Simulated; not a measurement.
# BiCl3: a trial structure relaxed, part 2 of 3

Where does BiCl3 go from the start given, structure listed in a database for this formula (Pnma, No. 62)?

DFT PBE, scalar-relativistic, plane waves, PAW. Earlier steps stand in the parts before.

### 3 Full relaxation

Changes to input.yaml since step 2:

```diff
@@ -25,3 +25,3 @@
 kpoints:
-  mp_grid: { grid: [4, 2, 4] }
+  mp_grid: { grid: [4, 4, 4] }
 hamiltonian:
@@ -29,4 +29,3 @@
 scf:
-  occupations: { method: gaussian, width: 0.1 }
-  lower_state_search: "off"
+  occupations: { method: gaussian, width: 0.02 }
 output:
@@ -35 +34,6 @@
   eigenvalues: true
+relax:
+  adjacent_minimum: "off"
+  f_tol: 0.01
+  max_steps: 80
+  cell: { stress_tol: 0.05 }
```

The run is started by

```console
$ dft run input.yaml --threads 1 --pin off --max-ram 2560MiB --backend cpu --events-out ev --progress --plain --runs-dir out
```

Output:

```text
Warning: RAYON_NUM_THREADS=1 ignored (pool sized by the plan → 1); use --threads N
Engine: dft, x86_64-unknown-linux-gnu
Pseudopotentials: kind: paw
Pseudopotential: Bi, paw, valence charge 15, recommended cutoff 420 eV (normal), Bi.paw
Pseudopotential: Cl, paw, valence charge 7, recommended cutoff 420 eV (normal), Cl.paw
Functional definition: PBE
  parameter kappa = 0.804
  parameter beta = 0.06672455060314922
  exchange = pbe_x(kappa = kappa, mu = beta*pi^2/3)
  correlation = pbe_c(beta = beta)
Crystal: 16 atoms, lattice volume = 437.574 Å³
Basis set: ecut = 420 eV, 8585 PW (Γ), exchange–correlation on 108×120×90 points (8 copies of the dense FFT grid, shifted against one another)
Bands: 88, of which v1, the nominal top of the filled ones, is band 72 counted from 1 (71 counted from 0)
Symmetry: 8 space group operations
Space group: Pnma (ITA 62), of the structure as read, at distance tolerance 7.6e-5 Å
k-points: 27 of 64
Non-local potential: Bi, projectors of the file, l = 0: 2, l = 1: 2, l = 2: 2, l = 3: 2
Non-local potential: Cl, projectors of the file, l = 0: 2, l = 1: 2, l = 2: 2
PAW form: soft (Blöchl's): semilocal exchange-correlation on the pseudo side does not see the compensation charge
PAW one-centre angular grid: Bi, 590 points (default); XC on 64 Gauss nodes
PAW one-centre angular grid: Cl, 110 points (default); XC on 64 Gauss nodes
Initial density: superposition of atomic densities (neutral atoms: chi_scale 0, normalization atom), corrected by the library's trained network
Initial wavefunctions: pseudopotential atomic-orbital guess
Functional: x = pbe(κ = 0.804, μ = 0.2195149727645171), c = pbe(β = 0.06672455060314922)
SCF iter   1: F=—  HF=-62555.155668 eV  |F-HF|=—  |Δ(HF+E_count)|=         —  Δρ=1.08e-3  dr2=4.54e-3  ethr=1.77e-3  ⟨swp⟩=8.6  Hψ=11185  notcnv=0  defer=29
preconditioner: auto → Resta (q_TF=auto, 2.267 Å⁻¹)  ε∞=4.1  [insulator: Δε(μ)=3.368 eV  Ē_g=10.321 eV  σ=0.020 eV  W_gap=1.00  n_scr=86 (ndim 8)  ℏωp=18.1 eV  f_vac=0.036  D(μ)=0.00/eV (n_scr^D=0)  ε∞_Penn≈4.1]
SCF iter   2: F=—  HF=-62555.157354 eV  |F-HF|=—  |Δ(HF+E_count)|=   1.69e-3  Δρ=6.03e-4  dr2=1.13e-3  ethr=3.15e-6  ⟨swp⟩=2.2  Hψ=4881  notcnv=0  defer=162
SCF iter   3: F=—  HF=-62555.158382 eV  |F-HF|=—  |Δ(HF+E_count)|=   1.03e-3  Δρ=1.54e-4  dr2=1.05e-4  ethr=7.81e-7  ⟨swp⟩=2.5  Hψ=4239  notcnv=0  defer=162
SCF iter   4: F=—  HF=-62555.158486 eV  |F-HF|=—  |Δ(HF+E_count)|=   1.03e-4  Δρ=4.09e-5  dr2=8.60e-6  ethr=7.32e-8  ⟨swp⟩=2.0  Hψ=3232  notcnv=0  defer=162
SCF iter   5: F=—  HF=-62555.158483 eV  |F-HF|=—  |Δ(HF+E_count)|=   2.68e-6  Δρ=1.18e-5  dr2=7.53e-7  ethr=5.97e-9  ⟨swp⟩=2.1  Hψ=3469  notcnv=0  defer=162
SCF iter   6: F=-62555.158484 eV  HF=-62555.158484 eV  |F-HF|=3.67e-8  |Δ(HF+E_count)|=   1.03e-6  Δρ=3.04e-6  dr2=5.23e-8  ethr=6.94e-11  ⟨swp⟩=15.1  Hψ=13182  notcnv=0
SCF 1 converged in 6 iterations: F = -62555.158484 eV  dr2 = 5.23e-8
relax step   1: F+E_penalty+E_count = -62555.15848399 eV  Δ(F+E_penalty+E_count) = +0.000e0 eV  max|allowed force component| = 1.454e-1 eV/Å  Δτ_max = 0.0000 Å  P = +1.518 GPa  Ω = 437.574 Å³  (6 SCF iters, dr2 threshold 1.00e-7 eV, accepted)
Crystal: 16 atoms, lattice volume = 489.112 Å³
Basis set: ecut = 420 eV, 9555 PW (Γ), exchange–correlation on 108×120×90 points (8 copies of the dense FFT grid, shifted against one another)
Initial density: handed on by an earlier stage of this run
Initial wavefunctions: those handed on with the density
iter 1 solved again at ethr=1.38e-4 eV; its pass at ethr=3.10e-3 eV (dr2=1.98e-1 eV) is discarded
SCF iter   1: F=—  HF=-62555.280527 eV  |F-HF|=—  |Δ(HF+E_count)|=         —  Δρ=6.47e-3  dr2=1.88e-1  ethr=1.38e-4  ⟨swp⟩=3.9  Hψ=13335  notcnv=0
preconditioner: auto → Resta (q_TF=auto, 2.225 Å⁻¹)  ε∞=3.9  [insulator: Δε(μ)=3.385 eV  Ē_g=10.070 eV  σ=0.020 eV  W_gap=1.00  n_scr=90 (ndim 8)  ℏωp=17.1 eV  f_vac=0.092  D(μ)=0.00/eV (n_scr^D=0)  ε∞_Penn≈3.9]
SCF iter   2: F=—  HF=-62555.242139 eV  |F-HF|=—  |Δ(HF+E_count)|=   3.84e-2  Δρ=3.14e-3  dr2=3.80e-2  ethr=1.31e-4  ⟨swp⟩=3.0  Hψ=5085  notcnv=0
SCF iter   3: F=—  HF=-62555.238897 eV  |F-HF|=—  |Δ(HF+E_count)|=   3.24e-3  Δρ=6.75e-4  dr2=2.38e-3  ethr=2.64e-5  ⟨swp⟩=3.7  Hψ=4920  notcnv=0
SCF iter   4: F=—  HF=-62555.239821 eV  |F-HF|=—  |Δ(HF+E_count)|=   9.24e-4  Δρ=1.32e-4  dr2=1.43e-4  ethr=1.65e-6  ⟨swp⟩=2.0  Hψ=3876  notcnv=0
SCF iter   5: F=—  HF=-62555.240134 eV  |F-HF|=—  |Δ(HF+E_count)|=   3.13e-4  Δρ=4.89e-5  dr2=1.52e-5  ethr=9.91e-8  ⟨swp⟩=2.0  Hψ=3491  notcnv=0
SCF iter   6: F=-62555.240155 eV  HF=-62555.240154 eV  |F-HF|=9.20e-7  |Δ(HF+E_count)|=   2.05e-5  Δρ=1.17e-5  dr2=9.56e-7  ethr=1.11e-9  ⟨swp⟩=7.2  Hψ=12271  notcnv=0
SCF 2 converged in 6 iterations: F = -62555.240155 eV  dr2 = 9.56e-7
relax step   2: F+E_penalty+E_count = -62555.24015538 eV  Δ(F+E_penalty+E_count) = -8.167e-2 eV  max|allowed force component| = 2.898e-1 eV/Å  Δτ_max = 0.1021 Å  P = -0.677 GPa  Ω = 489.112 Å³  energy of the carried Pulay correction = -4.869e-3 eV  (6 SCF iters, dr2 threshold 1.60e-6 eV, accepted)
Crystal: 16 atoms, lattice volume = 490.275 Å³
Basis set: ecut = 420 eV, 9589 PW (Γ), exchange–correlation on 108×120×90 points (8 copies of the dense FFT grid, shifted against one another)
iter 1 solved again at ethr=1.01e-4 eV; its pass at ethr=3.10e-3 eV (dr2=1.45e-1 eV) is discarded
SCF iter   1: F=—  HF=-62555.316936 eV  |F-HF|=—  |Δ(HF+E_count)|=         —  Δρ=7.01e-3  dr2=1.52e-1  ethr=1.01e-4  ⟨swp⟩=4.1  Hψ=12634  notcnv=0
preconditioner: auto → Resta (q_TF=auto, 2.224 Å⁻¹)  ε∞=3.9  [insulator: Δε(μ)=3.395 eV  Ē_g=10.039 eV  σ=0.020 eV  W_gap=1.00  n_scr=86 (ndim 8)  ℏωp=17.1 eV  f_vac=0.085  D(μ)=0.00/eV (n_scr^D=0)  ε∞_Penn≈3.9]
SCF iter   2: F=—  HF=-62555.287963 eV  |F-HF|=—  |Δ(HF+E_count)|=   2.90e-2  Δρ=3.25e-3  dr2=2.41e-2  ethr=1.01e-4  ⟨swp⟩=3.0  Hψ=5101  notcnv=0
SCF iter   3: F=—  HF=-62555.289507 eV  |F-HF|=—  |Δ(HF+E_count)|=   1.54e-3  Δρ=7.66e-4  dr2=1.72e-3  ethr=1.67e-5  ⟨swp⟩=2.1  Hψ=4754  notcnv=0
SCF iter   4: F=—  HF=-62555.290415 eV  |F-HF|=—  |Δ(HF+E_count)|=   9.08e-4  Δρ=1.07e-4  dr2=8.96e-5  ethr=1.20e-6  ⟨swp⟩=2.9  Hψ=4203  notcnv=0
SCF iter   5: F=—  HF=-62555.290415 eV  |F-HF|=—  |Δ(HF+E_count)|=   3.49e-7  Δρ=3.86e-5  dr2=9.60e-6  ethr=6.22e-8  ⟨swp⟩=2.0  Hψ=3462  notcnv=0
SCF iter   6: F=-62555.290423 eV  HF=-62555.290422 eV  |F-HF|=4.09e-7  |Δ(HF+E_count)|=   7.90e-6  Δρ=1.02e-5  dr2=6.53e-7  ethr=1.11e-9  ⟨swp⟩=8.7  Hψ=11425  notcnv=0
SCF 3 converged in 6 iterations: F = -62555.290423 eV  dr2 = 6.53e-7
relax step   3: F+E_penalty+E_count = -62555.29042289 eV  Δ(F+E_penalty+E_count) = -5.027e-2 eV  max|allowed force component| = 2.095e-1 eV/Å  Δτ_max = 0.1076 Å  P = -0.594 GPa  Ω = 490.275 Å³  energy of the carried Pulay correction = -4.972e-3 eV  (6 SCF iters, dr2 threshold 1.60e-6 eV, accepted)
[... from here on, the SCF cycles and remarks between the steps are left out ...]
relax step   4: F+E_penalty+E_count = -62555.33134831 eV  Δ(F+E_penalty+E_count) = -4.093e-2 eV  max|allowed force component| = 1.150e-1 eV/Å  Δτ_max = 0.0778 Å  P = +0.232 GPa  Ω = 504.031 Å³  energy of the carried Pulay correction = -6.179e-3 eV  (6 SCF iters, dr2 threshold 1.60e-6 eV, accepted)
relax step   5: F+E_penalty+E_count = -62555.33805834 eV  Δ(F+E_penalty+E_count) = -6.710e-3 eV  max|allowed force component| = 3.409e-2 eV/Å  Δτ_max = 0.0274 Å  P = +0.004 GPa  Ω = 504.112 Å³  energy of the carried Pulay correction = -6.186e-3 eV  (5 SCF iters, dr2 threshold 8.27e-7 eV, accepted)
relax step   6: F+E_penalty+E_count = -62555.34128208 eV  Δ(F+E_penalty+E_count) = -3.224e-3 eV  max|allowed force component| = 9.191e-3 eV/Å  Δτ_max = 0.0245 Å  P = +0.011 GPa  Ω = 506.799 Å³  energy of the carried Pulay correction = -6.418e-3 eV  (6 SCF iters, dr2 threshold 7.26e-8 eV, accepted)
relax step   7: F+E_penalty+E_count = -62555.34166752 eV  Δ(F+E_penalty+E_count) = -3.854e-4 eV  max|allowed force component| = 7.505e-3 eV/Å  Δτ_max = 0.0101 Å  P = +0.023 GPa  Ω = 509.184 Å³  energy of the carried Pulay correction = -6.622e-3 eV  (8 SCF iters, accepted)
relax step   8: F+E_penalty+E_count = -62555.35125190 eV  Δ(F+E_penalty+E_count) = -9.584e-3 eV  max|allowed force component| = 6.832e-3 eV/Å  Δτ_max = 0.0000 Å  P = +0.040 GPa  Ω = 509.184 Å³  stress off target by 6.09e-2 GPa  SCF on the basis re-selected at this cell (its energy is not comparable with the rows above)  (7 SCF iters)
relax step   9: F+E_penalty+E_count = -62555.35172170 eV  Δ(F+E_penalty+E_count) = -4.698e-4 eV  max|allowed force component| = 3.129e-3 eV/Å  Δτ_max = 0.0100 Å  P = +0.026 GPa  Ω = 512.504 Å³  energy of the carried Pulay correction = -2.849e-4 eV  (7 SCF iters, dr2 threshold 9.28e-9 eV, accepted)
relax step  10: F+E_penalty+E_count = -62555.35179268 eV  Δ(F+E_penalty+E_count) = -7.098e-5 eV  max|allowed force component| = 2.322e-3 eV/Å  Δτ_max = 0.0089 Å  P = +0.015 GPa  Ω = 515.814 Å³  energy of the carried Pulay correction = -5.735e-4 eV  (8 SCF iters, accepted)
relax step  11: F+E_penalty+E_count = -62555.35175650 eV  Δ(F+E_penalty+E_count) = +3.618e-5 eV  max|allowed force component| = 3.573e-3 eV/Å  Δτ_max = 0.0053 Å  P = +0.000 GPa  Ω = 517.790 Å³  energy of the carried Pulay correction = -7.477e-4 eV  (7 SCF iters, accepted)
iter 1 solved again at ethr=1.82e-7 eV; its pass at ethr=3.10e-3 eV (dr2=2.61e-4 eV) is discarded
SCF iter   1: F=—  HF=-62555.351335 eV  |F-HF|=—  |Δ(HF+E_count)|=         —  Δρ=6.95e-5  dr2=7.09e-7  ethr=1.82e-7  ⟨swp⟩=5.0  Hψ=18697  notcnv=0  defer=1
preconditioner: auto → Resta (q_TF=auto, 2.204 Å⁻¹)  ε∞=3.7  [insulator: Δε(μ)=3.376 eV  Ē_g=10.081 eV  σ=0.020 eV  W_gap=1.00  n_scr=86 (ndim 8)  ℏωp=16.6 eV  f_vac=0.128  D(μ)=0.00/eV (n_scr^D=0)  ε∞_Penn≈3.7]
SCF iter   2: F=—  HF=-62555.352120 eV  |F-HF|=—  |Δ(HF+E_count)|=   7.85e-4  Δρ=3.51e-5  dr2=1.80e-7  ethr=4.92e-10  ⟨swp⟩=2.5  Hψ=4462  notcnv=0
SCF iter   3: F=—  HF=-62555.352473 eV  |F-HF|=—  |Δ(HF+E_count)|=   3.54e-4  Δρ=1.42e-6  dr2=3.58e-9  ethr=1.25e-10  ⟨swp⟩=2.0  Hψ=3780  notcnv=0
SCF iter   4: F=-62555.352474 eV  HF=-62555.352474 eV  |F-HF|=3.16e-9  |Δ(HF+E_count)|=   3.86e-7  Δρ=2.66e-7  dr2=1.42e-10  ethr=1.00e-12  ⟨swp⟩=6.4  Hψ=12087  notcnv=0
SCF 12 converged in 4 iterations: F = -62555.352474 eV  dr2 = 1.42e-10
relax step  12: F+E_penalty+E_count = -62555.35247359 eV  Δ(F+E_penalty+E_count) = -7.171e-4 eV  max|allowed force component| = 3.646e-3 eV/Å  Δτ_max = 0.0000 Å  P = -0.000 GPa  Ω = 517.790 Å³  stress off target by 1.02e-2 GPa  SCF on the basis re-selected at this cell (its energy is not comparable with the rows above)  (4 SCF iters)
basis re-selected at this cell: Δ(F+E_penalty+E_count) = -7.171e-4 eV, ΔP = -0.001 GPa vs the last step (what re-selecting the basis moved, of the pressure what is left beyond the Pulay correction that the steps carried, after the strain that the cell walked since its last selection, with what the two solves' SCF thresholds leave and, on support functions, any second-order correction that the steps lacked; it is no measure of the basis error at this ecutwfc). This SCF's stress stands 1.02e-2 GPa from its target on what of the cell is left free (relax.cell.stress_tol is 5.00e-2 GPa) and its largest allowed force component is 3.65e-3 eV/Å (relax.f_tol is 1.00e-2 eV/Å): within both
SCF converged after 4 iterations
Free energy (F): -62555.352474 eV
Harris-Foulkes:  -62555.352474 eV  (|F-HF|=3.16e-9)
Internal energy: -62555.352474 eV  (E = F + TS)
E sigma→0 (E₀):  -62555.352474 eV
Fermi energy:    3.289113 eV
--- Per-component energies (eV) ---
  E_band       = -1119.496985
  E_kinetic    = 3123.978668
  E_local      = -11603.893944  (includes V_loc(G=0)·N_el)
  E_nonlocal   = 2595.165591
  E_hartree    = 3953.317026
  E_xc         = -1886.342547
  E_vxc        = -2033.830134  (∫ρ·V_xc dr)
  E_paw        = -50562.962549  (= ΣΔE_a)
  E_vpaw       = -1107.550228  (= ΣTr[D̂ρ^β])
  E_aug_tail   = -0.000646  (compensation charges beyond the density's cutoff)
  E_ewald      = -8174.614071
  E_smearing   = -0.000000  (= −TS)
  E_closure    = 0.000000  (closes the sum)
  Σ components = -62555.352474   (vs F -62555.352474, Δ=0.00e0)
--- Forces (eV/Å), atoms counted from 1 ---
  atom   1  Bi    -0.00364649     0.00000000     0.00108608
  atom   2  Bi     0.00364649    -0.00000000    -0.00108608
  atom   3  Bi    -0.00364649     0.00000000    -0.00108608
  atom   4  Bi     0.00364649    -0.00000000     0.00108608
  atom   5  Cl     0.00047132    -0.00112104    -0.00129516
  atom   6  Cl    -0.00047132    -0.00112104     0.00129516
  atom   7  Cl     0.00047132    -0.00112104     0.00129516
  atom   8  Cl    -0.00047132    -0.00112104    -0.00129516
  atom   9  Cl    -0.00120724     0.00000000     0.00192280
  atom  10  Cl     0.00120724    -0.00000000    -0.00192280
  atom  11  Cl    -0.00120724     0.00000000    -0.00192280
  atom  12  Cl     0.00120724    -0.00000000     0.00192280
  atom  13  Cl    -0.00047132     0.00112104    -0.00129516
  atom  14  Cl     0.00047132     0.00112104     0.00129516
  atom  15  Cl    -0.00047132     0.00112104     0.00129516
  atom  16  Cl     0.00047132     0.00112104    -0.00129516
  max |Σ_I F_I| component: 2.17e-18 eV/Å
--- Stress (GPa, compression-positive) ---
       -0.000846      -0.000000       0.000000
       -0.000000       0.009884      -0.000000
        0.000000      -0.000000      -0.010154
  P = ⅓ Tr σ = -0.0004 GPa (-0.004 kbar)
--- Band table (eV; the first three rows and the last of 27) ---
  k-point 0: bands = ["-20.3185", "-20.3163", "-20.3108", "-20.3084", "-20.2872", "-20.2870", "-20.2758", "-20.2758", "-20.2529", "-20.2522", "-20.2496", "-20.2490", "-20.2440", "-20.2439", "-20.2416", "-20.2415", "-20.2341", "-20.2341", "-20.2309", "-20.2305", "-12.3962", "-12.1395", "-11.7742", "-11.7691", "-11.4683", "-11.4140", "-11.3527", "-11.3084", "-11.3019", "-11.2284", "-11.1106", "-11.0370", "-7.6553", "-7.2696", "-6.9106", "-6.6176", "-1.8348", "-1.3220", "-1.2799", "-1.2746", "-0.9522", "-0.9012", "-0.7995", "-0.7738", "-0.7335", "-0.5392", "-0.0004", "0.0791", "0.0956", "0.2654", "0.3774", "0.4286", "0.4461", "0.5052", "0.5545", "0.6646", "0.6722", "0.7399", "0.9780", "1.0288", "1.0448", "1.1562", "1.2411", "1.2481", "1.3285", "1.3474", "1.3699", "1.3710", "1.3720", "1.3926", "1.4194", "1.4367", "4.9772", "5.3754", "5.4204", "6.1149", "6.1481", "6.2460", "6.2696", "6.2926", "6.4613", "6.5879", "6.6783", "7.1570", "8.8831", "10.2254", "10.3607", "10.4480"]
  k-point 1: bands = ["-20.3181", "-20.3166", "-20.3104", "-20.3087", "-20.2872", "-20.2871", "-20.2758", "-20.2758", "-20.2528", "-20.2523", "-20.2495", "-20.2491", "-20.2440", "-20.2439", "-20.2416", "-20.2415", "-20.2341", "-20.2341", "-20.2308", "-20.2306", "-12.3539", "-12.1687", "-11.7506", "-11.7455", "-11.4516", "-11.4209", "-11.3698", "-11.3429", "-11.3172", "-11.2538", "-11.0999", "-11.0479", "-7.6078", "-7.3410", "-6.8520", "-6.6514", "-1.7752", "-1.3927", "-1.2495", "-1.2114", "-0.9534", "-0.9179", "-0.8799", "-0.7214", "-0.6054", "-0.4289", "0.0025", "0.0869", "0.2002", "0.2087", "0.3406", "0.4240", "0.5953", "0.6004", "0.6478", "0.6513", "0.7316", "0.8013", "0.8688", "0.9632", "0.9640", "1.1192", "1.1490", "1.1997", "1.2252", "1.2363", "1.2582", "1.2666", "1.3404", "1.3608", "1.4852", "1.5081", "5.1201", "5.3605", "5.3954", "5.9977", "6.0954", "6.1035", "6.1561", "6.2735", "6.4592", "6.6521", "6.7165", "7.1441", "9.3496", "10.3121", "10.4330", "10.5227"]
  k-point 2: bands = ["-20.3174", "-20.3174", "-20.3095", "-20.3095", "-20.2871", "-20.2871", "-20.2758", "-20.2758", "-20.2526", "-20.2526", "-20.2493", "-20.2493", "-20.2440", "-20.2440", "-20.2415", "-20.2415", "-20.2341", "-20.2341", "-20.2307", "-20.2307", "-12.2553", "-12.2553", "-11.7207", "-11.7207", "-11.4109", "-11.4109", "-11.4079", "-11.4079", "-11.3038", "-11.3038", "-11.0740", "-11.0740", "-7.4841", "-7.4841", "-6.7415", "-6.7415", "-1.6114", "-1.6114", "-1.1426", "-1.1426", "-0.9678", "-0.9678", "-0.8219", "-0.8219", "-0.3682", "-0.3682", "0.0621", "0.0621", "0.2563", "0.2563", "0.4654", "0.4654", "0.5883", "0.5883", "0.6386", "0.6386", "0.7862", "0.7862", "0.8634", "0.8634", "1.0595", "1.0595", "1.0603", "1.0603", "1.1352", "1.1352", "1.2441", "1.2441", "1.2442", "1.2442", "1.5301", "1.5301", "5.3520", "5.3520", "5.5426", "5.5426", "6.0649", "6.0649", "6.0985", "6.0985", "6.5795", "6.5795", "6.9906", "6.9906", "10.2909", "10.2909", "10.5232", "10.5232"]
  k-point 26: bands = ["-20.3133", "-20.3133", "-20.3133", "-20.3133", "-20.2819", "-20.2819", "-20.2819", "-20.2819", "-20.2506", "-20.2506", "-20.2506", "-20.2506", "-20.2428", "-20.2428", "-20.2428", "-20.2428", "-20.2324", "-20.2324", "-20.2324", "-20.2324", "-12.0474", "-12.0474", "-12.0474", "-12.0474", "-11.3886", "-11.3886", "-11.3886", "-11.3886", "-11.1565", "-11.1565", "-11.1565", "-11.1565", "-7.1103", "-7.1103", "-7.1103", "-7.1103", "-1.2753", "-1.2753", "-1.2753", "-1.2753", "-1.0874", "-1.0874", "-1.0874", "-1.0874", "-0.3953", "-0.3953", "-0.3953", "-0.3953", "0.4084", "0.4084", "0.4084", "0.4084", "0.7481", "0.7481", "0.7481", "0.7481", "0.9970", "0.9970", "0.9970", "0.9970", "1.0400", "1.0400", "1.0400", "1.0400", "1.2627", "1.2627", "1.2627", "1.2627", "1.4428", "1.4428", "1.4428", "1.4428", "5.4710", "5.4710", "5.4710", "5.4710", "6.1354", "6.1354", "6.1354", "6.1354", "6.4018", "6.4018", "6.4018", "6.4018", "10.5799", "10.5799", "10.5799", "10.5799"]
--- Relaxed structure (10 steps of the walk, 10 accepted, 2 SCFs on fresh bases) ---
  F+E_penalty+E_count = -62555.35247359 eV   max|allowed force component| = 3.646e-3 eV/Å   (the final SCF, on the basis selected at the relaxed cell)
  cell:  # Å, volume = 517.7897 Å³
    - [8.533691678140459, -6.275481303674611e-32, -1.0084283569546846e-34]
    - [-7.627757635883954e-32, 8.823456300810717, -3.276974953881486e-33]
    - [-8.369647269914114e-35, -2.3637912895636223e-33, 6.876662034295721]
  atoms:
    - { symbol: Bi, position: [0.5393723565341044, 0.7500000000000001, 0.4838641943915105] }
    - { symbol: Bi, position: [0.4606276434658955, 0.25, 0.5161358056084896] }
    - { symbol: Bi, position: [0.03937235653410445, 0.7500000000000001, 1.0161358056084897] }
    - { symbol: Bi, position: [0.9606276434658954, 0.25, -0.0161358056084895] }
    - { symbol: Cl, position: [0.3374377767991588, 0.941261695276925, 0.6274431359909216] }
    - { symbol: Cl, position: [0.6625622232008412, 0.4412616952769249, 0.37255686400907845] }
    - { symbol: Cl, position: [0.8374377767991589, 0.941261695276925, 0.8725568640090787] }
    - { symbol: Cl, position: [0.16256222320084113, 0.4412616952769249, 0.1274431359909216] }
    - { symbol: Cl, position: [0.07378799097899075, 0.25, 0.6507085361056832] }
    - { symbol: Cl, position: [0.9262120090210091, 0.7500000000000001, 0.3492914638943171] }
    - { symbol: Cl, position: [0.5737879909789908, 0.25, 0.849291463894317] }
    - { symbol: Cl, position: [0.4262120090210093, 0.7500000000000001, 0.150708536105683] }
    - { symbol: Cl, position: [0.16256222320084113, 0.058738304723075174, 0.1274431359909216] }
    - { symbol: Cl, position: [0.8374377767991589, 0.5587383047230753, 0.8725568640090787] }
    - { symbol: Cl, position: [0.6625622232008412, 0.058738304723075174, 0.37255686400907845] }
    - { symbol: Cl, position: [0.3374377767991588, 0.5587383047230753, 0.6274431359909216] }
```

Run time: 11 min. Hardware: 1 thread of Intel Xeon 6975P-C (Granite Rapids), shared host; peak memory 1.2 GiB.

Relaxation path:

```csv
step,E - E(step 1) (eV/cell),largest force component (eV/Å),pressure (GPa),volume (Å³)
1,0.0000,0.1454,1.52,437.57
2,-0.0817,0.2898,-0.68,489.11
3,-0.1319,0.2095,-0.59,490.27
4,-0.1729,0.1150,0.23,504.03
5,-0.1796,0.0341,0.00,504.11
6,-0.1828,0.0092,0.01,506.80
7,-0.1832,0.0075,0.02,509.18
8,-0.1928,0.0068,0.04,509.18
9,-0.1932,0.0031,0.03,512.50
10,-0.1933,0.0023,0.02,515.81
11,-0.1933,0.0036,0.00,517.79
12,-0.1940,0.0036,0.00,517.79
```

Step 1 is the start. Steps 8, 12 each repeat the geometry before them on a plane-wave basis chosen anew, so the energy can jump there without any move.

|  | before | after | change |
| --- | --- | --- | --- |
| a (Å) | 7.709 | 8.534 | +10.7 % |
| b (Å) | 8.870 | 8.823 | -0.5 % |
| c (Å) | 6.399 | 6.877 | +7.5 % |
| volume (Å³/atom) | 27.35 | 32.36 | +18.3 % |
| shortest distance (Å) | 2.507 | 2.486 | -0.8 % |
| space group (0.01 Å) | Pnma | Pnma | same |

The end holds layers, chains or molecules that no bond joins, and this functional has no dispersion term, so the space between them comes out too large.

The run keeps the 8 symmetry operations of the start, so it could not have lowered the symmetry.

[end of part 2 of 3]
